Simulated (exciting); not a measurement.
## MnCo: single point with PBEsol

MnCo:

```xyz
2
Lattice="2.8536 0.0000 0.0000 0.0000 2.8536 0.0000 0.0000 0.0000 2.8536" Properties=species:S:1:pos:R:3 pbc="T T T"
Co    1.4268    1.4268    1.4268
Mn    0.0000    0.0000    0.0000
```

The cell comes from a database or a generator and needn't be the stable form of this composition.

* Program: exciting sodium
* Task: single point
* Functional: PBEsol
* Potentials or basis: all-electron LAPW+lo, shipped species files, valence relativity iora*
* rgkmax: 9
* k mesh: 9 × 9 × 9
* Occupations: fermi-dirac, width 0.05 eV
* Spin: collinear spin, ferromagnetic start
* reducebf: 0.5
* gmaxvr (cutoff of density and potential): 14 1/bohr
* lmaxapw (and lmaxmat): 10
* lmaxvr: 8
* nempty: 28
* Valence relativity: iora*
* epsengy: 1e-05 Ha
* epspot: 1e-05 Ha
* maxscl: 90
* Muffin-tin radii: Co 2.0, Mn 2.0 bohr

* Band gap on the k mesh: none (metal or under the smearing width)
* Net moment: 4.03 μB per cell
* Site moments: Co +1.23; Mn +2.69 μB
* All electrons inside the program's atomic spheres: Co 25.25; Mn 22.92 (radii Co 2.0, Mn 2.0 bohr)

Levels at points of the mesh, in eV from the Fermi level:
Spin up:
| k point | band 13 | band 14 | band 15 | band 16 | band 17 | band 18 | band 19 | band 20 | band 21 | band 22 |
| --- | --- | --- | --- | --- | --- | --- | --- | --- | --- | --- |
| (0.00, 0.00, 0.00) | -2.19 | -0.99 | -0.99 | 0.27 | 0.27 | 0.27 | 9.44 | 9.44 | 9.44 | 15.77 |
Spin down:
```tsv
k point	band 11	band 12	band 13	band 14	band 15	band 16
(0.00, 0.00, 0.00)	-0.86	-0.86	-0.86	1.49	1.49	2.48
```

Wall time 2.2 min on 1 thread of Arm Neoverse V2, with other jobs on the host, peak memory 0.15 GiB.

Caveat: the log's total energy holds no entropy term; the free energy is that total less TS from the occupations.
